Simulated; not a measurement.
# The copper atom (doublet): density functionals in def2-QZVPP, part 2 of 2

Gaussian basis; def2-QZVPP, all electrons in the functionals, frozen cores in the correlation of double hybrids and RPA.

### Step 11. r2SCAN0 (unrestricted)

in.yaml reads:

```yaml
crystal:
  periodic: [false, false, false]
  atoms:
    - {symbol: Cu, position_ang: [0.000000, 0.000000, 0.000000]}
basis:
  gaussian: {orbitals: "def2-QZVPP.json"}
magnetization: {spin_polarized: true, initial_magnetization: 1}
hamiltonian: {xc: {name: r2SCAN0}}
```

The run is started by

```
$ dft run in.yaml --threads 1 --pin off --events-out ev --progress --plain --max-ram 2611MiB
```

Log (excerpt; [...] marks lines left out):

```text
Functional definition: r2SCAN0
  name "r2SCAN0"
  cite "Bursch, Neugebauer, Ehlert & Grimme, J. Chem. Phys. 156, 134105 (2022) doi:10.1063/5.0086040"
  cite "Furness, Kaplan, Ning, Perdew & Sun, J. Phys. Chem. Lett. 11, 8208 (2020) doi:10.1021/acs.jpclett.0c02405"
  cite "Furness, Kaplan, Ning, Perdew & Sun, J. Phys. Chem. Lett. 11, 9248 (2020) doi:10.1021/acs.jpclett.0c03077"
  parent r2scan
[...]
650 factors; their error is unknown
[...]
mean field -44639.21800307 eV, -1640.4610040642 hartree, gradient 6.4e-5 eV, S^2 0.752758; 0 other end points of the search recorded, 0 dependent functions left out
reference -44639.21801855 eV, -1640.4610046329 hartree; 15, 14 occupied and 85, 86 virtual orbitals, 650 factors
Total energy: -44639.21801855 eV, -1640.4610046329 hartree
```

Run time: 3.7 s. Hardware: 1 thread of Intel Xeon, shared host.

From the report: ⟨S²⟩ of the determinant 0.753 (pure doublet: 0.75).

### Step 12. BHLYP (unrestricted)

in.yaml, as its differences from that of step 11:

```diff
@@ -7,2 +7,2 @@
 magnetization: {spin_polarized: true, initial_magnetization: 1}
-hamiltonian: {xc: {name: r2SCAN0}}
+hamiltonian: {xc: {name: BHLYP}}
```

Launched as before.

Log:

```text
Functional definition: BHLYP
  name "BHLYP"
  cite "Becke, J. Chem. Phys. 98, 1372 (1993) doi:10.1063/1.464304"
  cite "Becke, Phys. Rev. A 38, 3098 (1988) doi:10.1103/PhysRevA.38.3098"
  cite "Lee, Yang & Parr, Phys. Rev. B 37, 785 (1988) doi:10.1103/PhysRevB.37.785"
  parameter a = 0.5
  exchange = (1 - a)*b88_x + a*exact_x
  correlation = lyp_c
729 factors; their error is unknown
mean field evaluation 1: about -44635.5311 eV, gradient 4.6e1 eV
mean field evaluation 2: about -44588.1248 eV, gradient 1.7e2 eV
mean field evaluation 4: about -44639.1923 eV, gradient 9.7e-1 eV
mean field evaluation 8: about -44639.5814 eV, gradient 4.8e-2 eV
mean field evaluation 16: about -44639.5814 eV, gradient 5.3e-5 eV
mean field -44639.58137696 eV, -1640.4743578082 hartree, gradient 5.3e-5 eV, S^2 0.750548; 0 other end points of the search recorded, 0 dependent functions left out
reference -44639.58148360 eV, -1640.4743617271 hartree; 15, 14 occupied and 85, 86 virtual orbitals, 729 factors
Total energy: -44639.58148360 eV, -1640.4743617271 hartree
```

It took 2.4 s on 1 thread of Intel Xeon, shared host.

From the report: ⟨S²⟩ of the determinant 0.751 (pure doublet: 0.75).

### Step 13. CAM-B3LYP (unrestricted)

in.yaml, as its differences from that of step 12:

```diff
@@ -7,2 +7,2 @@
 magnetization: {spin_polarized: true, initial_magnetization: 1}
-hamiltonian: {xc: {name: BHLYP}}
+hamiltonian: {xc: {name: CAM-B3LYP}}
```

The command is unchanged.

Log (excerpt; [...] marks lines left out):

```text
Functional definition: CAM-B3LYP
  name "CAM-B3LYP"
  cite "Yanai, Tew & Handy, Chem. Phys. Lett. 393, 51 (2004) doi:10.1016/j.cplett.2004.06.011"
  cite "Iikura, Tsuneda, Yanai & Hirao, J. Chem. Phys. 115, 3540 (2001) doi:10.1063/1.1383587"
  cite "Becke, Phys. Rev. A 38, 3098 (1988) doi:10.1103/PhysRevA.38.3098"
  cite "Lee, Yang & Parr, Phys. Rev. B 37, 785 (1988) doi:10.1103/PhysRevB.37.785"
  cite "Vosko, Wilk & Nusair, Can. J. Phys. 58, 1200 (1980) doi:10.1139/p80-159"
[...]
  # Exact exchange under (alpha + beta erf(omega r))/r, Becke's under what is left of 1/r.
[...]
621 factors; their error is unknown
92 factors; integrals over basis functions are off by at most 5.3e-4 eV
[...]
mean field -44643.94946698 eV, -1640.6348821556 hartree, gradient 1.5e-5 eV, S^2 0.750532; 2 other end points of the search recorded, 0 dependent functions left out
reference -44643.94954417 eV, -1640.6348849925 hartree; 15, 14 occupied and 85, 86 virtual orbitals, 621 factors
Total energy: -44643.94954417 eV, -1640.6348849925 hartree
```

It took 3.6 s on 1 thread of Intel Xeon, shared host.

From the report: ⟨S²⟩ of the determinant 0.751 (pure doublet: 0.75).

### Step 14. wB97X-V (unrestricted)

in.yaml, as its differences from that of step 13:

```diff
@@ -7,2 +7,2 @@
 magnetization: {spin_polarized: true, initial_magnetization: 1}
-hamiltonian: {xc: {name: CAM-B3LYP}}
+hamiltonian: {xc: {name: wB97X-V}}
```

Same command.

Log (excerpt; [...] marks lines left out):

```text
Functional definition: wB97X-V
  name "wB97X-V"
  cite "Mardirossian & Head-Gordon, Phys. Chem. Chem. Phys. 16, 9904 (2014) doi:10.1039/C3CP54374A"
  cite "Becke, J. Chem. Phys. 107, 8554 (1997) doi:10.1063/1.475007"
  cite "Vydrov & Van Voorhis, J. Chem. Phys. 133, 244103 (2010) doi:10.1063/1.3521275"
[...]
      + integral(e_c_pw_opposite_spin*poly(b97_u_opposite, cos0, cos1)) + vv10(b, c)
593 factors; their error is unknown
87 factors; integrals over basis functions are off by at most 3.2e-4 eV
[...]
mean field -44636.55940070 eV, -1640.3633022292 hartree, gradient 7.1e-5 eV, S^2 0.750389; 2 other end points of the search recorded, 0 dependent functions left out
reference -44636.55940318 eV, -1640.3633023203 hartree; 15, 14 occupied and 85, 86 virtual orbitals, 593 factors
Total energy: -44636.55940318 eV, -1640.3633023203 hartree
```

Wall time 5.5 s (1 thread of Intel Xeon, shared host).

From the report: ⟨S²⟩ of the determinant 0.750 (pure doublet: 0.75).

### Step 15. wB97M-V (unrestricted)

in.yaml, as its differences from that of step 14:

```diff
@@ -7,2 +7,3 @@
 magnetization: {spin_polarized: true, initial_magnetization: 1}
-hamiltonian: {xc: {name: wB97X-V}}
+hamiltonian: {xc: {name: wB97M-V}}
+output: {orbitals: {seedname: orbitals}}
```

Same command.

Log (excerpt; [...] marks lines left out):

```text
Functional definition: wB97M-V
  name "wB97M-V"
  cite "Mardirossian & Head-Gordon, J. Chem. Phys. 144, 214110 (2016) doi:10.1063/1.4952647"
  cite "Becke, J. Chem. Phys. 107, 8554 (1997) doi:10.1063/1.475007"
  cite "Vydrov & Van Voorhis, J. Chem. Phys. 133, 244103 (2010) doi:10.1063/1.3521275"
  # Of w^i u^j: cxij and so on, Table III.
[...]
  gx(w, u) = 1 - cx + cx01*u + cx10*w
  gss(w, u) = css00 + css04*u^4 + css10*w + css20*w^2 + css43*w^4*u^3
  gos(w, u) = cos00 + cos10*w + (cos20 + cos21*u)*w^2 + (cos60 + cos61*u)*w^6
[...]
      + integral(e_c_pw_mod_opposite_spin*gos(b97_w_opposite, b97_u_opposite)) + vv10(b, c)
580 factors; their error is unknown
87 factors; integrals over basis functions are off by at most 3.2e-4 eV
[...]
mean field -44638.49032798 eV, -1640.4342624978 hartree, gradient 6.2e-5 eV, S^2 0.750260; 2 other end points of the search recorded, 0 dependent functions left out
reference -44638.49036288 eV, -1640.4342637804 hartree; 15, 14 occupied and 85, 86 virtual orbitals, 580 factors
Total energy: -44638.49036288 eV, -1640.4342637804 hartree
```

Run time: 7 s. Hardware: 1 thread of Intel Xeon, shared host; peak memory 0.26 GiB.

From the report: ⟨S²⟩ of the determinant 0.750 (pure doublet: 0.75).

### Step 16. HSE06 (unrestricted)

in.yaml, as its differences from that of step 15:

```diff
@@ -7,3 +7,2 @@
 magnetization: {spin_polarized: true, initial_magnetization: 1}
-hamiltonian: {xc: {name: wB97M-V}}
-output: {orbitals: {seedname: orbitals}}
+hamiltonian: {xc: {name: HSE06}}
```

Same command.

Log (excerpt; [...] marks lines left out):

```text
Functional definition: HSE06
  name "HSE06"
  cite "Heyd, Scuseria & Ernzerhof, J. Chem. Phys. 118, 8207 (2003) doi:10.1063/1.1564060"
  cite "Krukau, Vydrov, Izmaylov & Scuseria, J. Chem. Phys. 125, 224106 (2006) doi:10.1063/1.2404663"
  cite "Heyd & Scuseria, J. Chem. Phys. 120, 7274 (2004) doi:10.1063/1.1668634"
  cite "Ernzerhof & Perdew, J. Chem. Phys. 109, 3313 (1998) doi:10.1063/1.476928"
  cite "Perdew, Burke & Ernzerhof, Phys. Rev. Lett. 77, 3865 (1996) doi:10.1103/PhysRevLett.77.3865"
  parent pbe
[...]
  # The whole range is PBE's own exchange, as in plane waves. The composition of these papers is wPBEh.
[...]
650 factors; their error is unknown
28 factors; integrals over basis functions are off by at most 1.3e-4 eV
[...]
mean field -44634.38164465 eV, -1640.2832711703 hartree, gradient 3.3e-5 eV, S^2 0.752067; 0 other end points of the search recorded, 0 dependent functions left out
reference -44634.38168457 eV, -1640.2832726374 hartree; 15, 14 occupied and 85, 86 virtual orbitals, 650 factors
Total energy: -44634.38168457 eV, -1640.2832726374 hartree
```

It took 2.7 s on 1 thread of Intel Xeon, shared host.

From the report: ⟨S²⟩ of the determinant 0.752 (pure doublet: 0.75).

### Step 17. B2PLYP (unrestricted)

in.yaml, as its differences from that of step 16:

```diff
@@ -7,2 +7,3 @@
 magnetization: {spin_polarized: true, initial_magnetization: 1}
-hamiltonian: {xc: {name: HSE06}}
+hamiltonian: {xc: {name: B2PLYP}}
+correlation: {electrons: outside_noble_gas}
```

Launched as before.

Log (excerpt; [...] marks lines left out):

```text
Functional definition: B2PLYP
  name "B2PLYP"
  cite "Grimme, J. Chem. Phys. 124, 034108 (2006) doi:10.1063/1.2148954"
  cite "Becke, Phys. Rev. A 38, 3098 (1988) doi:10.1103/PhysRevA.38.3098"
  cite "Lee, Yang & Parr, Phys. Rev. B 37, 785 (1988) doi:10.1103/PhysRevB.37.785"
[...]
697 factors; integrals over basis functions are off by at most 1.7e-4 eV
[...]
mean field -44629.26778985 eV, -1640.0953404729 hartree, gradient 5.1e-7 eV, S^2 0.751022; 2 other end points of the search recorded, 0 dependent functions left out
9 core orbitals not correlated: weight in the atoms' cores, before any rotation towards them, 1.000 or more for the frozen orbitals, at most 0.000 for the correlated occupied ones
reference -44629.26788899 eV, -1640.0953441162 hartree; 6, 5 occupied and 85, 86 virtual orbitals, 697 factors
second order -16.71046580 eV of doubles, -0.00000000 eV of singles
Total energy: -44633.77971476 eV, -1640.2611506548 hartree
```

Wall time 9 s (1 thread of Intel Xeon, shared host); peak memory 0.26 GiB.

From the report: ⟨S²⟩ of the determinant 0.751 (pure doublet: 0.75).

### Step 18. PBE-QIDH (unrestricted)

in.yaml, as its differences from that of step 17:

```diff
@@ -7,3 +7,3 @@
 magnetization: {spin_polarized: true, initial_magnetization: 1}
-hamiltonian: {xc: {name: B2PLYP}}
+hamiltonian: {xc: {name: PBE-QIDH}}
 correlation: {electrons: outside_noble_gas}
```

Launched as before.

Log (excerpt; [...] marks lines left out):

```text
Functional definition: PBE-QIDH
  name "PBE-QIDH"
  cite "Brémond, Sancho-García, Pérez-Jiménez & Adamo, J. Chem. Phys. 141, 031101 (2014) doi:10.1063/1.4890314"
  cite "Perdew, Burke & Ernzerhof, Phys. Rev. Lett. 77, 3865 (1996) doi:10.1103/PhysRevLett.77.3865"
[...]
697 factors; integrals over basis functions are off by at most 1.7e-4 eV
[...]
mean field -44622.50908553 eV, -1639.8469626704 hartree, gradient 7.4e-6 eV, S^2 0.751790; 0 other end points of the search recorded, 0 dependent functions left out
9 core orbitals not correlated: weight in the atoms' cores, before any rotation towards them, 1.000 or more for the frozen orbitals, at most 0.000 for the correlated occupied ones
reference -44622.50909717 eV, -1639.8469630979 hartree; 6, 5 occupied and 85, 86 virtual orbitals, 697 factors
second order -15.48650283 eV of doubles, -0.00000000 eV of singles
Total energy: -44627.67126478 eV, -1640.0366692585 hartree
```

Wall time 3.8 s (1 thread of Intel Xeon, shared host).

From the report: ⟨S²⟩ of the determinant 0.752 (pure doublet: 0.75).

### Step 19. Side by side

```csv
functional,energy (eV),⟨S²⟩,time
SPW92,-44565.8333,0.752,2 s
PBE,-44634.5055,0.752,4.1 s
BLYP,-44643.9573,0.751,3.7 s
revPBE,-44638.5457,0.753,3.8 s
r2SCAN,-44640.5310,0.754,6 s
B97M-V,-44631.7260,0.752,7.5 s
PBE0,-44634.4543,0.752,2.9 s
B3LYP,-44642.5898,0.751,3 s
r2SCANh,-44639.9939,0.753,4.8 s
r2SCAN0,-44639.2180,0.753,3.7 s
BHLYP,-44639.5815,0.751,2.4 s
CAM-B3LYP,-44643.9495,0.751,3.6 s
wB97X-V,-44636.5594,0.750,5.5 s
wB97M-V,-44638.4904,0.750,7 s
HSE06,-44634.3817,0.752,2.7 s
B2PLYP,-44633.7797,0.751,9 s
PBE-QIDH,-44627.6713,0.752,3.8 s
```

Orbital levels of the runs that wrote orbitals: PBE HOMO -4.83, LUMO -3.88 eV; PBE0 HOMO -5.37, LUMO -2.67 eV; wB97M-V HOMO -7.16, LUMO -1.39 eV.

### Step 20. Summary of results

The summary covers parts 1 to 2.

```
                quantity                  value
spread of total energies                78.1 eV
       quickest, slowest  SPW92 2 s, B2PLYP 9 s
```

In words: Total energies of different functionals can't be ranked; only differences within one functional count. These atomic energies are the zero for atomisation energies at the same level.
